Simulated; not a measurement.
**SiO₂ with one O vacancy: a line through an energy map**

One line of a two-coordinate grid on SiO₂ with one O vacancy (17 atoms in the cell, cell charge +2): shift of O12 across the path, along a normal is varied, at path of O12 from its site (0) to the vacancy (1), 2.596 Å = −0.125.

Computed with an electronic-structure code (DFT LDA+D3(BJ), scalar-relativistic, plane waves, PAW, unless a step's input says otherwise).

35 further runs of the same task are left out: 35 set aside as unsound or not needed.

## (1) Starting point

The structure is trigonal, space group P3_221 (No. 154). Conventional cell: a = 4.757 Å, b = 4.757 Å, c = 5.286 Å, α = 90.00°, β = 90.00°, γ = 120.00°. Si (site symmetry 2) is surrounded by 4 O at 1.61 Å. Around O (site symmetry 1) lie 2 Si at 1.61 Å.

Coordinates:

```xyz
9
Lattice="4.7575 0.0000 0.0000 -2.3787 4.1201 0.0000 0.0000 0.0000 5.2864" Properties=species:S:1:pos:R:3 pbc="T T T"
Si    2.1683    0.0000    3.5243
Si   -1.0841    1.8778    1.7621
Si    1.2946    2.2423    0.0000
O     0.4155    1.6710    1.2259
O     3.1026   -0.4756    4.7501
O     3.6181    2.9247    2.9880
O     1.2394    1.1954    4.0605
O    -1.9632    2.4491    0.5363
O     0.7238    4.5957    2.2984
```

It is the result of an earlier relaxation at this level (volume 11.51 Å³/atom; gap on the mesh: 6.03 eV).

## (2) Plan of the line

Atoms count from 1 in the order of the input.

An atom moved over a plane that holds its own site and a neighbouring vacancy.

First coordinate, path of O12 from its site (0) to the vacancy (1), 2.596 Å: 11 values from −0.125 to 1.125. Second coordinate, shift of O12 across the path, along a normal: 9 values from −0.500 Å.

Nothing else is relaxed (all other atoms held at the sites of the perfect crystal). Points are written as (first, second).

## (3) The run at (−0.125, −0.500 Å)

File input.yaml:

```yaml
crystal:
  lattice:
    - [-2.3787273191, 4.120076574, 0.0]
    - [0.0, 0.0, 5.2863858066]
    - [7.1361819573, 4.120076574, 0.0]
  atoms:
    - { symbol: Si, position: [0.7721166576, 0.6666666667, 0.2278833424] }
    - { symbol: Si, position: [0.2721166576, 0.6666666667, 0.7278833424] }
    - { symbol: Si, position: [0.9557666849, 0.3333333333, 0.5] }
    - { symbol: Si, position: [0.4557666849, 0.3333333333, 0.0] }
    - { symbol: Si, position: [0.2721166576, 0.0, 0.2721166576] }
    - { symbol: Si, position: [0.7721166576, 0.0, 0.7721166576] }
    - { symbol: O, position: [0.2605084505, 0.2318883812, 0.1450650674] }
    - { symbol: O, position: [0.7605084505, 0.2318883812, 0.6450650674] }
    - { symbol: O, position: [0.0873433758, 0.8985550478, 0.797213241] }
    - { symbol: O, position: [0.6521481737, 0.5652217145, 0.0577216916] }
    - { symbol: O, position: [0.1521481737, 0.5652217145, 0.5577216916] }
    - { symbol: O, position: [0.1260495835, 0.7777016478, 0.1342633206] }
    - { symbol: O, position: [0.5873433758, 0.7681116188, 0.702786759] }
    - { symbol: O, position: [0.1521481737, 0.1014449522, 0.4422783084] }
    - { symbol: O, position: [0.6521481737, 0.1014449522, 0.9422783084] }
    - { symbol: O, position: [0.7605084505, 0.4347782855, 0.3549349326] }
    - { symbol: O, position: [0.2605084505, 0.4347782855, 0.8549349326] }
total_charge: 2
basis:
  ecutwfc: 420
kpoints:
  mp_grid: { grid: [4, 4, 4] }
hamiltonian:
  xc: lda
  pseudopotentials: { kind: paw, paw: { folder: soft_1 } }
  dispersion: d3bj
scf:
  occupations: { method: gaussian, width: 0.05 }
output:
  forces: true
  stress: true
  eigenvalues: true
  write_density: true
  write_potential: true
  elf: true
  volumetric_format: npy
```

Run with:

```sh
> dft run input.yaml --threads 4 --pin off --max-ram 8192MiB --backend cpu --events-out ev --progress --plain --runs-dir out
```

The program printed, shortened:

```text
Warning: <dir> the record states the generating functional pbe (its physics header spells it `PBE`), which answers neither for hamiltonian.xc's functional nor for the lda family's — results may be inconsistent (PPs are generated against a specific XC)
[...]
Warning: the engine holds no damping parameters fitted to this dispersion correction and functional, so the run takes those fitted to pbe (hamiltonian.dispersion, under Limitations)
Warning: RAYON_NUM_THREADS=4 ignored (pool sized by the plan → 4); use --threads N
[...]
Pseudopotentials: kind: paw
Pseudopotential: Si, paw, valence charge 4, recommended cutoff 420 eV (normal), <dir>
Pseudopotential: O, paw, valence charge 6, recommended cutoff 420 eV (normal), <dir>
Functional definition: SPW92
[...]
Crystal: 17 atoms, lattice volume = 207.238 Å³
Basis set: ecut = 420 eV, 4009 PW (Γ)
Bands: 61, of which v1, the nominal top of the filled ones, is band 44 counted from 1 (43 counted from 0)
Symmetry: 1 space group operations
Space group: P1 (ITA 1), of the structure as read, at distance tolerance 5.9e-5 Å
k-points: 36 of 64 (time reversal used)
[...]
SCF iter   1: F=—  HF=-9803.630800 eV  |F-HF|=—  |Δ(HF+E_count)|=         —  Δρ=1.70e-1  dr2=6.17e1  ethr=3.10e-3  ⟨swp⟩=6.0  Hψ=9928  notcnv=0  defer=101
[...]
SCF iter  11: F=-9785.328802 eV  HF=-9785.328803 eV  |F-HF|=3.30e-8  |Δ(HF+E_count)|=   1.60e-8  Δρ=2.55e-6  dr2=4.15e-8  ethr=1.14e-10  ⟨swp⟩=22.9  Hψ=22245  notcnv=0
[...]
SCF converged after 11 iterations
Free energy (F): -9785.328802 eV
[...]
E sigma→0 (E₀):  -9785.322770 eV
Entropy (-TS):   -0.012064 eV (-0.710 meV/atom)
Fermi energy:    2.936681 eV
[...]
--- Forces (eV/Å), atoms counted from 1 ---
  atom   1  Si    -3.93481013     0.85325275    -1.31589589
  atom   2  Si     0.20977446     0.00668802    -0.18127594
  atom   3  Si     1.76410375     1.47774064     0.97906867
  atom   4  Si    -0.89201196    -0.99334908    -0.45882298
  atom   5  Si    -1.24088700    -3.17537056     0.07581884
  atom   6  Si    -0.00078793     0.06959017     0.00516033
  atom   7  O      0.75869347     1.13234060    -0.00571750
  atom   8  O     -0.43876133    -0.25719011     0.03488606
[...]
--- Stress (GPa, compression-positive) ---
       -2.439134       0.460755      -0.985829
        0.460755       0.458774      -1.020287
       -0.985829      -1.020288       0.898364
  P = ⅓ Tr σ = -0.3607 GPa (-3.607 kbar)
--- Band table (eV; the first three rows and the last of 36) ---
[...]
```

Run time: 7.1 s. Hardware: 4 threads of Intel Xeon 6975P-C (Granite Rapids), shared host; peak memory 0.8 GiB.

Density in a lattice plane of the grid's cell (edges 5.29 and 8.24 Å, at 0.261 of the third edge), which holds Si and O.

Ten even steps from '0' (0.01 e/Å³) to '9' (8.02 e/Å³):
```
0000001100000000
0000013531000000
0000016961000000
0000002431000000
0000000000000000
0000000000000000
0000000000000000
0000000012100000
0000000023200000
0110000001000000
1231000000000000
1221000000000000
0000000000000000
0000000000000000
0000000000000000
0013420000000000
0038941000001100
0014520000001100
0000100000000000
0000000000000000
```
Columns run along the first of these edges and rows up along the second, over one cell in 16 and 20 even steps from the bottom left corner. Atoms in the plane (fractional): Si at (0.67, 0.73), Si at (0.00, 0.27), O at (0.23, 0.15), O at (0.43, 0.85).

ELF in the same plane.

Ten even steps from ' ' (0.01) to '@' (0.84):
```
        ::**@@@@%%**::          
..    ..**@@@@%%@@%%++..  ::==--
**..  ..##@@%%--##@@##::--**####
##--    **@@@@%%@@@@++..==##%%%%
++--    ::**######++::::--**##**
::..        ....::::::::..--==--
            ..==##%%##==......  
    ..      ==##@@@@@@##--      
++####++..  ==%%@@@@@@%%==    ..
@@@@@@%%==..::##@@@@@@%%--    ++
@@@@@@@@##::  --**####==    ::**
@@@@@@@@**::    ..::..      ::**
**%%%%**::              ..----==
--::::::....          ..==**==::
----**######++..    ..==**%%##==
::##@@@@@@@@@@==    ==##%%%%%%++
::##@@**==@@@@==  ..**%%@@%%%%==
  ++@@@@%%@@%%--    ==%%@@%%##::
  --##@@@@%%==..    ..==####==..
    ::----..::----..    ....    
```
Columns run along the first of these edges and rows up along the second, over one cell in 16 and 20 even steps from the bottom left corner. Atoms in the plane (fractional): Si at (0.67, 0.73), Si at (0.00, 0.27), O at (0.23, 0.15), O at (0.43, 0.85).

Both are smooth fields of the valence electrons: close to the nuclei they are not physical.

Maxima of ELF outside the ion cores: 0.92 on the Si–Si line, 1.0 Å from Si; 0.88 beside O, off the lines to its neighbours, 0.6 Å from O; 0.87 on the O–Si line, 0.7 Å from O.

## (4) Changing settings: mp_grid.grid [6, 6, 6]

Edit input.yaml of step 3 so:

```diff
@@ -27,3 +27,3 @@
 kpoints:
-  mp_grid: { grid: [4, 4, 4] }
+  mp_grid: { grid: [6, 6, 6] }
 hamiltonian:
@@ -36,7 +36,3 @@
   forces: true
+  eigenvalues: true
   stress: true
-  eigenvalues: true
-  write_density: true
-  write_potential: true
-  elf: true
-  volumetric_format: npy
```

Run with:

```sh
> dft run input.yaml --threads 4 --pin off --max-ram 8192MiB --backend cpu --events-out ev --progress --plain --runs-dir out
```

The program printed, shortened:

```text
Warning: <dir> the record states the generating functional pbe (its physics header spells it `PBE`), which answers neither for hamiltonian.xc's functional nor for the lda family's — results may be inconsistent (PPs are generated against a specific XC)
[...]
Warning: the engine holds no damping parameters fitted to this dispersion correction and functional, so the run takes those fitted to pbe (hamiltonian.dispersion, under Limitations)
Warning: RAYON_NUM_THREADS=4 ignored (pool sized by the plan → 4); use --threads N
[...]
Pseudopotentials: kind: paw
Pseudopotential: Si, paw, valence charge 4, recommended cutoff 420 eV (normal), <dir>
Pseudopotential: O, paw, valence charge 6, recommended cutoff 420 eV (normal), <dir>
Functional definition: SPW92
[...]
Crystal: 17 atoms, lattice volume = 207.238 Å³
Basis set: ecut = 420 eV, 4009 PW (Γ)
Bands: 61, of which v1, the nominal top of the filled ones, is band 44 counted from 1 (43 counted from 0)
Symmetry: 1 space group operations
Space group: P1 (ITA 1), of the structure as read, at distance tolerance 5.9e-5 Å
k-points: 112 of 216 (time reversal used)
[...]
SCF iter   1: F=—  HF=-9803.630805 eV  |F-HF|=—  |Δ(HF+E_count)|=         —  Δρ=1.70e-1  dr2=6.17e1  ethr=3.10e-3  ⟨swp⟩=6.0  Hψ=30908  notcnv=0  defer=321
[...]
SCF iter  11: F=-9785.329313 eV  HF=-9785.329313 eV  |F-HF|=3.52e-8  |Δ(HF+E_count)|=   4.46e-9  Δρ=2.73e-6  dr2=4.23e-8  ethr=1.14e-10  ⟨swp⟩=17.7  Hψ=46791  notcnv=0
[...]
SCF converged after 11 iterations
Free energy (F): -9785.329313 eV
[...]
E sigma→0 (E₀):  -9785.323313 eV
Entropy (-TS):   -0.012001 eV (-0.706 meV/atom)
Fermi energy:    2.939449 eV
[...]
--- Forces (eV/Å), atoms counted from 1 ---
  atom   1  Si    -3.94071903     0.86064959    -1.30722592
  atom   2  Si     0.20318050     0.00849567    -0.17828342
  atom   3  Si     1.76762531     1.48276132     0.96910625
  atom   4  Si    -0.88967200    -0.99031415    -0.45667201
  atom   5  Si    -1.23675572    -3.16956795     0.07964386
  atom   6  Si     0.00329368     0.06795076     0.00632601
  atom   7  O      0.76499056     1.12918964    -0.00758292
  atom   8  O     -0.43526320    -0.26054547     0.03808351
[...]
--- Stress (GPa, compression-positive) ---
       -2.436121       0.451196      -0.996383
        0.451196       0.490202      -1.019165
       -0.996383      -1.019165       0.866691
  P = ⅓ Tr σ = -0.3597 GPa (-3.597 kbar)
--- Band table (eV; the first three rows and the last of 112) ---
[...]
```

It took 18 s on 4 threads of Intel Xeon 6975P-C (Granite Rapids), shared host; peak memory 1.3 GiB.

| run | ending | energy change | pressure (GPa) | gap (eV) | force (eV/Å) | cycles | time |
| --- | --- | --- | --- | --- | --- | --- | --- |
| step 3 | converged | 0 | -0.4 | 0.03 | 5.47 | 11 | 7.1 s |
| variant | converged | 0.0 meV/atom | -0.4 | 0.00 | 5.46 | 11 | 18 s |

Changing the k-point mesh moves the energy by 0.0 meV/atom, and the Fermi level moves into a band, so no gap parts filled from empty levels (it was 0.03 eV). The energy is not variational in the mesh, so the sign tells nothing. A gap read on a mesh depends on which points the mesh holds, and a coarse mesh shifts the density too.

## (5) The run at (−0.125, −0.375 Å)

Edit input.yaml of step 3 so:

```diff
@@ -17,3 +17,3 @@
     - { symbol: O, position: [0.1521481737, 0.5652217145, 0.5577216916] }
-    - { symbol: O, position: [0.1260495835, 0.7777016478, 0.1342633206] }
+    - { symbol: O, position: [0.1319980316, 0.7712277834, 0.1484433526] }
     - { symbol: O, position: [0.5873433758, 0.7681116188, 0.702786759] }
```

Run with:

```sh
> dft run input.yaml --threads 4 --pin off --max-ram 8192MiB --backend cpu --events-out ev --progress --plain --runs-dir out
```

The program printed, shortened:

```text
Warning: <dir> the record states the generating functional pbe (its physics header spells it `PBE`), which answers neither for hamiltonian.xc's functional nor for the lda family's — results may be inconsistent (PPs are generated against a specific XC)
[...]
Warning: the engine holds no damping parameters fitted to this dispersion correction and functional, so the run takes those fitted to pbe (hamiltonian.dispersion, under Limitations)
Warning: RAYON_NUM_THREADS=4 ignored (pool sized by the plan → 4); use --threads N
[...]
Pseudopotentials: kind: paw
Pseudopotential: Si, paw, valence charge 4, recommended cutoff 420 eV (normal), <dir>
Pseudopotential: O, paw, valence charge 6, recommended cutoff 420 eV (normal), <dir>
Functional definition: SPW92
[...]
Crystal: 17 atoms, lattice volume = 207.238 Å³
Basis set: ecut = 420 eV, 4009 PW (Γ)
Bands: 61, of which v1, the nominal top of the filled ones, is band 44 counted from 1 (43 counted from 0)
Symmetry: 1 space group operations
Space group: P1 (ITA 1), of the structure as read, at distance tolerance 5.9e-5 Å
k-points: 36 of 64 (time reversal used)
[...]
SCF iter   1: F=—  HF=-9804.181579 eV  |F-HF|=—  |Δ(HF+E_count)|=         —  Δρ=1.70e-1  dr2=6.17e1  ethr=3.10e-3  ⟨swp⟩=6.0  Hψ=9939  notcnv=0  defer=106
[...]
SCF iter  11: F=-9785.794932 eV  HF=-9785.794932 eV  |F-HF|=5.23e-9  |Δ(HF+E_count)|=   6.76e-9  Δρ=1.67e-6  dr2=1.10e-8  ethr=1.14e-10  ⟨swp⟩=22.6  Hψ=22232  notcnv=0
[...]
SCF converged after 11 iterations
Free energy (F): -9785.794932 eV
[...]
E sigma→0 (E₀):  -9785.788831 eV
Entropy (-TS):   -0.012202 eV (-0.718 meV/atom)
Fermi energy:    2.923166 eV
[...]
--- Forces (eV/Å), atoms counted from 1 ---
  atom   1  Si    -3.72241213     1.16796078    -1.45886870
  atom   2  Si     0.20408111    -0.04824500    -0.19249566
  atom   3  Si     1.68823063     1.50099699     0.98484292
  atom   4  Si    -0.91179173    -1.02572654    -0.47631908
  atom   5  Si    -0.75655101    -2.83791275     0.37851875
  atom   6  Si    -0.04308757     0.08959686     0.01791817
  atom   7  O      0.74077511     1.09293982    -0.18549509
  atom   8  O     -0.40625061    -0.25725831     0.02382464
[...]
--- Stress (GPa, compression-positive) ---
       -1.534669       1.013195      -0.841940
        1.013195       0.352275      -0.843447
       -0.841940      -0.843447       0.900779
  P = ⅓ Tr σ = -0.0939 GPa (-0.939 kbar)
--- Band table (eV; the first three rows and the last of 36) ---
[...]
```

Wall time 7 s (4 threads of Intel Xeon 6975P-C (Granite Rapids), shared host); peak memory 0.77 GiB.

Density in a lattice plane of the grid's cell (edges 5.29 and 8.24 Å, at 0.261 of the third edge), which holds Si and O.

Ten even steps from '0' (0.01 e/Å³) to '9' (8.02 e/Å³):
```
0000001100000000
0000013531000000
0000016961000000
0000002431000000
0000000000000000
0000000000000000
0000000000000000
0000000012100000
0000000023200000
0110000001000000
1231000000000000
1221000000000000
0000000000000000
0000000000000000
0000000000000000
0013420000001100
0038941000011100
0014520000001000
0000100000000000
0000000000000000
```
Columns run along the first of these edges and rows up along the second, over one cell in 16 and 20 even steps from the bottom left corner. Atoms in the plane (fractional): Si at (0.67, 0.73), Si at (0.00, 0.27), O at (0.23, 0.15), O at (0.43, 0.85).

ELF in the same plane.

Ten even steps from ' ' (0.01) to '@' (0.84):
```
        ::**@@@@%%**::          
..    ..**@@@@%%@@%%++..  ::====
**..  ..##@@%%--##@@##::--**####
##--    **@@@@%%@@@@++..==##%%%%
++--    ::**######++::::--**##**
::..        ....::::::::..--==--
            ..==##%%##==......  
    ..      ==##@@@@@@##--      
++####++..  ==%%@@@@@@%%==    ..
@@@@@@%%==..::##@@@@@@%%--    ++
@@@@@@@@##::  --**####==    ::**
@@@@@@@@**::    ..::..      ::**
**%%%%**::              ..::--==
--::::::....          ::==**==::
----**######++..    --++##%%##--
::##@@@@@@@@@@--  ..++%%%%@@%%++
::##@@++==@@@@==  ..**@@@@%%%%==
..**@@@@%%@@%%--    ==%%@@%%**::
  --##@@@@%%==..      ==****--  
    ::----..::----..            
```
Columns run along the first of these edges and rows up along the second, over one cell in 16 and 20 even steps from the bottom left corner. Atoms in the plane (fractional): Si at (0.67, 0.73), Si at (0.00, 0.27), O at (0.23, 0.15), O at (0.43, 0.85).

Both are smooth fields of the valence electrons: close to the nuclei they are not physical.

Outside the cores ELF peaks at 0.92 on the Si–Si line, 1.0 Å from Si; 0.88 beside O, off the lines to its neighbours, 0.6 Å from O; 0.87 on the O–Si line, 0.7 Å from O.

## (6) The run at (−0.125, −0.250 Å)

Edit input.yaml of step 5 so:

```diff
@@ -17,3 +17,3 @@
     - { symbol: O, position: [0.1521481737, 0.5652217145, 0.5577216916] }
-    - { symbol: O, position: [0.1319980316, 0.7712277834, 0.1484433526] }
+    - { symbol: O, position: [0.1379464797, 0.764753919, 0.1626233846] }
     - { symbol: O, position: [0.5873433758, 0.7681116188, 0.702786759] }
```

Run with:

```sh
> dft run input.yaml --threads 4 --pin off --max-ram 8192MiB --backend cpu --events-out ev --progress --plain --runs-dir out
```

The program printed, shortened:

```text
[...]
SCF converged after 11 iterations
Free energy (F): -9786.138706 eV
[...]
E sigma→0 (E₀):  -9786.132403 eV
Entropy (-TS):   -0.012607 eV (-0.742 meV/atom)
Fermi energy:    2.913947 eV
[...]
--- Forces (eV/Å), atoms counted from 1 ---
  atom   1  Si    -3.45058336     1.44405934    -1.60336761
  atom   2  Si     0.17653097    -0.09778537    -0.20787769
  atom   3  Si     1.60895897     1.52143288     0.98443107
  atom   4  Si    -0.94793216    -1.05693929    -0.49054383
  atom   5  Si    -0.23822112    -2.35830205     0.87687853
  atom   6  Si    -0.08641179     0.08752103     0.02738733
  atom   7  O      0.73808914     1.04239723    -0.37380502
  atom   8  O     -0.37406856    -0.25570814     0.01145652
[...]
--- Stress (GPa, compression-positive) ---
       -0.634954       1.469736      -0.618388
        1.469736       0.303369      -0.498274
       -0.618388      -0.498273       1.138643
  P = ⅓ Tr σ = 0.2690 GPa (2.690 kbar)
--- Band table (eV; the first three rows and the last of 36) ---
[...]
```

Run time: 6.8 s. Hardware: 4 threads of Intel Xeon 6975P-C (Granite Rapids), shared host; peak memory 0.81 GiB.

## (7) Point (−0.125, −0.125 Å)

Edit input.yaml of step 6 so:

```diff
@@ -17,3 +17,3 @@
     - { symbol: O, position: [0.1521481737, 0.5652217145, 0.5577216916] }
-    - { symbol: O, position: [0.1379464797, 0.764753919, 0.1626233846] }
+    - { symbol: O, position: [0.1438949277, 0.7582800546, 0.1768034167] }
     - { symbol: O, position: [0.5873433758, 0.7681116188, 0.702786759] }
```

Run with:

```sh
> dft run input.yaml --threads 4 --pin off --max-ram 8192MiB --backend cpu --events-out ev --progress --plain --runs-dir out
```

The program printed, shortened:

```text
[...]
SCF converged after 11 iterations
Free energy (F): -9786.356324 eV
[...]
E sigma→0 (E₀):  -9786.349613 eV
Entropy (-TS):   -0.013422 eV (-0.790 meV/atom)
Fermi energy:    2.903013 eV
[...]
--- Forces (eV/Å), atoms counted from 1 ---
  atom   1  Si    -3.15237326     1.68379988    -1.74624748
  atom   2  Si     0.13716516    -0.14442575    -0.22506873
  atom   3  Si     1.51637787     1.53431748     0.97666519
  atom   4  Si    -0.98642547    -1.07621506    -0.50102388
  atom   5  Si     0.25128912    -1.80634747     1.55045477
  atom   6  Si    -0.12403856     0.07569864     0.03727089
  atom   7  O      0.74482359     0.98610121    -0.56270661
  atom   8  O     -0.33881970    -0.25358879    -0.00086113
[...]
--- Stress (GPa, compression-positive) ---
        0.201993       1.812057      -0.359345
        1.812057       0.251271      -0.033401
       -0.359344      -0.033399       1.626451
  P = ⅓ Tr σ = 0.6932 GPa (6.932 kbar)
--- Band table (eV; the first three rows and the last of 36) ---
[...]
```

It took 6.7 s on 4 threads of Intel Xeon 6975P-C (Granite Rapids), shared host; peak memory 0.8 GiB.

(Part 1 of 2 ends here.)
